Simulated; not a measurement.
# ZrB2: a listed cell, distorted in several ways

A set of self-consistent runs on ZrB2 under moves of single atoms, further strains and shifts, other functionals, to map its energy surface near the listed cell.

Computed with an electronic-structure code (DFT PBE, scalar-relativistic, plane waves, PAW, unless a step's input says otherwise).

1 further run of the same task is left out (set aside as unsound or not needed).

## 1. The system as given

Symmetry: P6/mmm, No. 191, hexagonal system. Conventional cell: a = 3.165 Å, b = 3.165 Å, c = 3.520 Å, α = 90.00°, β = 90.00°, γ = 120.00°. Zr (site symmetry 6/mmm) has 12 B at 2.54 Å as nearest neighbours. B (site symmetry -6m2) is surrounded by 3 B at 1.83 Å and 6 Zr at 2.54 Å.

As a file:

```xyz
3
Lattice="3.1650 0.0000 0.0000 -1.5825 2.7410 0.0000 0.0000 0.0000 3.5200" Properties=species:S:1:pos:R:3 pbc="T T T"
Zr    0.0000    0.0000    3.5200
B     0.0000    1.8273    1.7600
B     1.5825    0.9137    1.7600
```

The structure comes from the Crystallography Open Database.

## 2. A distortion of lower symmetry

What differs from the listed cell: strain xx, yy, zz, yz, xz, xy = -4.7, -4.7, +4.3, +0.0, +0.0, +0.0 %; atoms moved by 0.10 Å root mean square, at most 0.14 Å.

The input, input.yaml:

```yaml
crystal:
  lattice:
    - [3.0153269838, 0.0, 0.0]
    - [-1.5076634919, 2.6113497687, 0.0]
    - [0.0, 0.0, 3.6703392]
  atoms:
    - { symbol: Zr, position: [0.0, 0.0, -0.0401765217] }
    - { symbol: B, position: [0.3333333333, 0.6666666667, 0.5200882608] }
    - { symbol: B, position: [0.6666666667, 0.3333333333, 0.5200882608] }
basis:
  ecutwfc: 420
kpoints:
  mp_grid: { grid: [15, 15, 10] }
hamiltonian:
  xc: pbe
scf:
  occupations: { method: gaussian, width: 0.1 }
output:
  forces: true
  stress: true
  eigenvalues: true
```

Launch:

```bash
> dft run input.yaml --threads 1 --pin off --max-ram 1331MiB --backend cpu --events-out ev --progress --plain --runs-dir out
```

The log of the run, shortened:

```text
Warning: RAYON_NUM_THREADS=1 ignored (pool sized by the plan → 1); use --threads N
[...]
Pseudopotentials: kind: paw
Pseudopotential: Zr, paw, valence charge 12, recommended cutoff 420 eV (normal), Zr.paw
Pseudopotential: B, paw, valence charge 3, recommended cutoff 420 eV (normal), B.paw
Functional definition: PBE
[...]
Crystal: 3 atoms, lattice volume = 28.901 Å³
Basis set: ecut = 420 eV, 541 PW (Γ), exchange–correlation on 48×48×50 points (8 copies of the dense FFT grid, shifted against one another)
Bands: 13, of which v1, the nominal top of the filled ones, is band 9 counted from 1 (8 counted from 0)
Symmetry: 12 space group operations
Space group: P6mm (ITA 183), of the structure as read, at distance tolerance 3.1e-5 Å
k-points: 162 of 2250 (time reversal used)
[...]
SCF iter   1: F=—  HF=-4498.071533 eV  |F-HF|=—  |Δ(HF+E_count)|=         —  Δρ=2.89e-3  dr2=2.30e-3  ethr=1.77e-3  ⟨swp⟩=5.0  Hψ=10419  notcnv=0
[...]
SCF iter   7: F=-4498.070807 eV  HF=-4498.070807 eV  |F-HF|=1.51e-9  |Δ(HF+E_count)|=   3.86e-8  Δρ=2.68e-6  dr2=1.93e-9  ethr=5.56e-10  ⟨swp⟩=4.0  Hψ=6330  notcnv=0
[...]
SCF converged after 7 iterations
Free energy (F): -4498.070807 eV
[...]
E sigma→0 (E₀):  -4498.070244 eV
Entropy (-TS):   -0.001125 eV (-0.375 meV/atom)
Fermi energy:    16.688459 eV
[...]
--- Forces (eV/Å), atoms counted from 1 ---
  atom   1  Zr    -0.00000000    -0.00000000     3.44758422
  atom   2  B     -0.00000000     0.00000000    -1.72379695
  atom   3  B      0.00000000    -0.00000000    -1.72379695
[...]
--- Stress (GPa, compression-positive) ---
       35.722679      -0.000000       0.000000
       -0.000000      35.722679       0.000000
        0.000000      -0.000000       5.960770
  P = ⅓ Tr σ = 25.8020 GPa (258.020 kbar)
--- Band table (eV; the first three rows and the last of 162) ---
  k-point 0: bands = ["-31.7343", "-10.0483", "-9.1515", "-9.1515", "3.7538", "12.7630", "14.4510", "14.4510", "15.0572", "20.0892", "20.0892", "20.7706", "20.7706"]
[...]
```

It took 13 s on 1 thread of an x86-64 CPU, shared host; peak memory 0.39 GiB.

Sizes of the forces (eV/Å): Zr1 3.45, B2 1.72, B3 1.72.

## 3. A change within a subgroup

Against the listed cell: strain xx, yy, zz, yz, xz, xy = -1.9, -1.9, -0.4, +0.0, +0.0, +0.0 %; atoms moved by 0.15 Å root mean square, at most 0.21 Å.

The input, input.yaml:

```yaml
crystal:
  lattice:
    - [3.1052762788, 0.0, 0.0]
    - [-1.5526381394, 2.6892481432, 0.0]
    - [0.0, 0.0, 3.5063776]
  atoms:
    - { symbol: Zr, position: [0.0, 0.0, 0.0602647825] }
    - { symbol: B, position: [0.3333333333, 0.6666666667, 0.4698676088] }
    - { symbol: B, position: [0.6666666667, 0.3333333333, 0.4698676088] }
basis:
  ecutwfc: 420
kpoints:
  mp_grid: { grid: [15, 15, 12] }
hamiltonian:
  xc: pbe
scf:
  occupations: { method: gaussian, width: 0.1 }
output:
  forces: true
  stress: true
  eigenvalues: true
  populations: true
```

Launch:

```bash
> dft run input.yaml --threads 1 --pin off --max-ram 1331MiB --backend cpu --events-out ev --progress --plain --runs-dir out
```

The log of the run, shortened:

```text
Warning: RAYON_NUM_THREADS=1 ignored (pool sized by the plan → 1); use --threads N
[...]
[... 4 set-up lines as earlier in the session ...]
[...]
Crystal: 3 atoms, lattice volume = 29.281 Å³
Basis set: ecut = 420 eV, 563 PW (Γ), exchange–correlation on 48×48×48 points (8 copies of the dense FFT grid, shifted against one another)
Bands: 13, of which v1, the nominal top of the filled ones, is band 9 counted from 1 (8 counted from 0)
[... 2 set-up lines as earlier in the session ...]
k-points: 189 of 2700 (time reversal used)
[...]
SCF converged after 7 iterations
Free energy (F): -4497.781453 eV
[...]
E sigma→0 (E₀):  -4497.780354 eV
Entropy (-TS):   -0.002198 eV (-0.733 meV/atom)
Fermi energy:    16.646847 eV
[...]
--- Forces (eV/Å), atoms counted from 1 ---
  atom   1  Zr     0.00000000    -0.00000000    -5.71647789
  atom   2  B      0.00000000    -0.00000000     2.85824295
  atom   3  B     -0.00000000     0.00000000     2.85824295
[...]
--- Stress (GPa, compression-positive) ---
       27.978910      -0.000000      -0.000000
       -0.000000      27.978910      -0.000000
       -0.000000      -0.000000      24.330629
  P = ⅓ Tr σ = 26.7628 GPa (267.628 kbar)
--- Band table (eV; the first three rows and the last of 189) ---
  k-point 0: bands = ["-31.8122", "-10.1101", "-9.4166", "-9.4166", "3.7600", "12.3091", "13.4350", "13.4350", "16.1153", "19.2035", "19.2035", "21.3070", "21.3070"]
[...]
--- Löwdin populations: 3 sites ---
  site symbol       q [e]
     0     Zr     11.3309
     1      B      3.3156
     2      B      3.3156
  spilling = 0.002104 (of n_electrons = 18.000000)
```

Run time: 20 s. Hardware: 1 thread of an x86-64 CPU, shared host; peak memory 0.39 GiB.

Per atom:

| atom | Löwdin electrons |
| --- | --- |
| Zr1 | 11.33 |
| B2 | 3.32 |
| B3 | 3.32 |

Sizes of the forces (eV/Å): Zr1 5.72, B2 2.86, B3 2.86.

## 4. A distortion that keeps the symmetry

Against the listed cell: strain xx, yy, zz, yz, xz, xy = -1.1, -1.1, -2.6, +0.0, +0.0, +0.0 %.

The input, input.yaml:

```yaml
crystal:
  lattice:
    - [3.1308811274, 0.0, 0.0]
    - [-1.5654405637, 2.7114225926, 0.0]
    - [0.0, 0.0, 3.4292544]
  atoms:
    - { symbol: Zr, position: [0.0, 0.0, 0.0] }
    - { symbol: B, position: [0.3333333333, 0.6666666667, 0.5] }
    - { symbol: B, position: [0.6666666667, 0.3333333333, 0.5] }
basis:
  ecutwfc: 420
kpoints:
  mp_grid: { grid: [15, 15, 12] }
hamiltonian:
  xc: pbe
scf:
  occupations: { method: gaussian, width: 0.1 }
output:
  forces: true
  stress: true
  eigenvalues: true
```

Launch:

```bash
> dft run input.yaml --threads 1 --pin off --max-ram 1331MiB --backend cpu --events-out ev --progress --plain --runs-dir out
```

The log of the run, shortened:

```text
Warning: RAYON_NUM_THREADS=1 ignored (pool sized by the plan → 1); use --threads N
[...]
[... 4 set-up lines as earlier in the session ...]
[...]
Crystal: 3 atoms, lattice volume = 29.111 Å³
Basis set: ecut = 420 eV, 563 PW (Γ), exchange–correlation on 48×48×48 points (8 copies of the dense FFT grid, shifted against one another)
Bands: 13, of which v1, the nominal top of the filled ones, is band 9 counted from 1 (8 counted from 0)
Symmetry: 24 space group operations
Space group: P6/mmm (ITA 191), of the structure as read, at distance tolerance 3.1e-5 Å
k-points: 189 of 2700
[...]
SCF iter   1: F=—  HF=-4498.636530 eV  |F-HF|=—  |Δ(HF+E_count)|=         —  Δρ=1.40e-3  dr2=4.74e-4  ethr=1.77e-3  ⟨swp⟩=4.9  Hψ=12211  notcnv=0
[...]
SCF iter   6: F=-4498.636386 eV  HF=-4498.636386 eV  |F-HF|=2.86e-9  |Δ(HF+E_count)|=   2.94e-8  Δρ=4.19e-6  dr2=3.65e-9  ethr=4.15e-10  ⟨swp⟩=2.0  Hψ=9068  notcnv=0
[...]
SCF converged after 6 iterations
Free energy (F): -4498.636386 eV
[...]
E sigma→0 (E₀):  -4498.635837 eV
Entropy (-TS):   -0.001097 eV (-0.366 meV/atom)
Fermi energy:    16.725753 eV
[...]
--- Forces (eV/Å), atoms counted from 1 ---
  atom   1  Zr     0.00000000    -0.00000000     0.00000000
  atom   2  B      0.00000000    -0.00000000     0.00000000
  atom   3  B     -0.00000000     0.00000000     0.00000000
[...]
--- Stress (GPa, compression-positive) ---
       13.259504       0.000000       0.000000
       -0.000000      13.259504       0.000000
        0.000000       0.000000      19.289857
  P = ⅓ Tr σ = 15.2696 GPa (152.696 kbar)
--- Band table (eV; the first three rows and the last of 189) ---
  k-point 0: bands = ["-31.7060", "-9.9178", "-9.3172", "-9.3172", "3.7515", "13.8446", "13.8446", "14.0482", "14.5383", "20.3540", "20.3540", "21.3176", "21.3176"]
[...]
```

Run time: 8.4 s. Hardware: 1 thread of an x86-64 CPU, shared host; peak memory 0.38 GiB.

## 5. A change within a subgroup

The change: strain xx, yy, zz, yz, xz, xy = -2.0, +4.9, -3.9, +0.0, +0.0, -6.0 %; atoms moved by 0.10 Å root mean square, at most 0.14 Å.

The input, input.yaml:

```yaml
crystal:
  lattice:
    - [3.101984679, -0.1898999895, 0.0]
    - [-1.7154505547, 2.9712693577, 0.0]
    - [0.0, 0.0, 3.3835648]
  atoms:
    - { symbol: Zr, position: [0.0373585085, 0.0186792543, 0.0] }
    - { symbol: B, position: [0.3454731888, 0.6727365944, 0.5] }
    - { symbol: B, position: [0.6171683027, 0.3085841513, 0.5] }
basis:
  ecutwfc: 420
kpoints:
  mp_grid: { grid: [14, 14, 12] }
hamiltonian:
  xc: pbe
scf:
  occupations: { method: gaussian, width: 0.1 }
output:
  forces: true
  stress: true
  eigenvalues: true
```

Launch:

```bash
> dft run input.yaml --threads 1 --pin off --max-ram 1331MiB --backend cpu --events-out ev --progress --plain --runs-dir out
```

The log of the run, shortened:

```text
Warning: 2 symmetry operations that the atoms keep within the bar at which the run's group was sought (crystal.symmetry.tolerance 1.0e-5, or twice it) were not taken beside the 2 unitary ones that the detection took (of a slab, those that keep its plane). If the more symmetric cell is [...]
Warning: RAYON_NUM_THREADS=1 ignored (pool sized by the plan → 1); use --threads N
[...]
[... 4 set-up lines as earlier in the session ...]
[...]
Crystal: 3 atoms, lattice volume = 30.084 Å³
Basis set: ecut = 420 eV, 599 PW (Γ), exchange–correlation on 48×48×48 points (8 copies of the dense FFT grid, shifted against one another)
Bands: 13, of which v1, the nominal top of the filled ones, is band 9 counted from 1 (8 counted from 0)
Symmetry: 2 space group operations
k-points: 700 of 2352 (time reversal used)
[...]
SCF iter   1: F=—  HF=-4497.772435 eV  |F-HF|=—  |Δ(HF+E_count)|=         —  Δρ=3.19e-3  dr2=2.84e-3  ethr=1.77e-3  ⟨swp⟩=4.9  Hψ=44747  notcnv=0
[...]
SCF iter   6: F=-4497.771671 eV  HF=-4497.771671 eV  |F-HF|=8.58e-10  |Δ(HF+E_count)|=   2.24e-8  Δρ=9.87e-6  dr2=1.23e-8  ethr=5.56e-10  ⟨swp⟩=5.1  Hψ=42173  notcnv=0
[...]
SCF converged after 6 iterations
Free energy (F): -4497.771671 eV
[...]
E sigma→0 (E₀):  -4497.771018 eV
Entropy (-TS):   -0.001305 eV (-0.435 meV/atom)
Fermi energy:    16.028874 eV
[...]
--- Forces (eV/Å), atoms counted from 1 ---
  atom   1  Zr    -2.43582740    -1.40630555     0.00000000
  atom   2  B     -0.78554201    -0.45357065     0.00000000
  atom   3  B      3.22137384     1.85987857     0.00000000
[...]
--- Stress (GPa, compression-positive) ---
       21.969291      31.181780       0.000000
       31.181780     -14.040437      -0.000000
        0.000000      -0.000000      27.718638
  P = ⅓ Tr σ = 11.8825 GPa (118.825 kbar)
--- Band table (eV; the first three rows and the last of 700) ---
  k-point 0: bands = ["-32.2816", "-10.4714", "-10.0417", "-9.9152", "3.4316", "12.0677", "13.0954", "14.3207", "14.9076", "18.9511", "19.5154", "19.5803", "19.7828"]
[...]
```

Run time: 49 s. Hardware: 1 thread of an x86-64 CPU, shared host; peak memory 0.63 GiB.

Sizes of the forces (eV/Å): Zr1 2.81, B2 0.91, B3 3.72.

(Continued in part 2 of 2.)
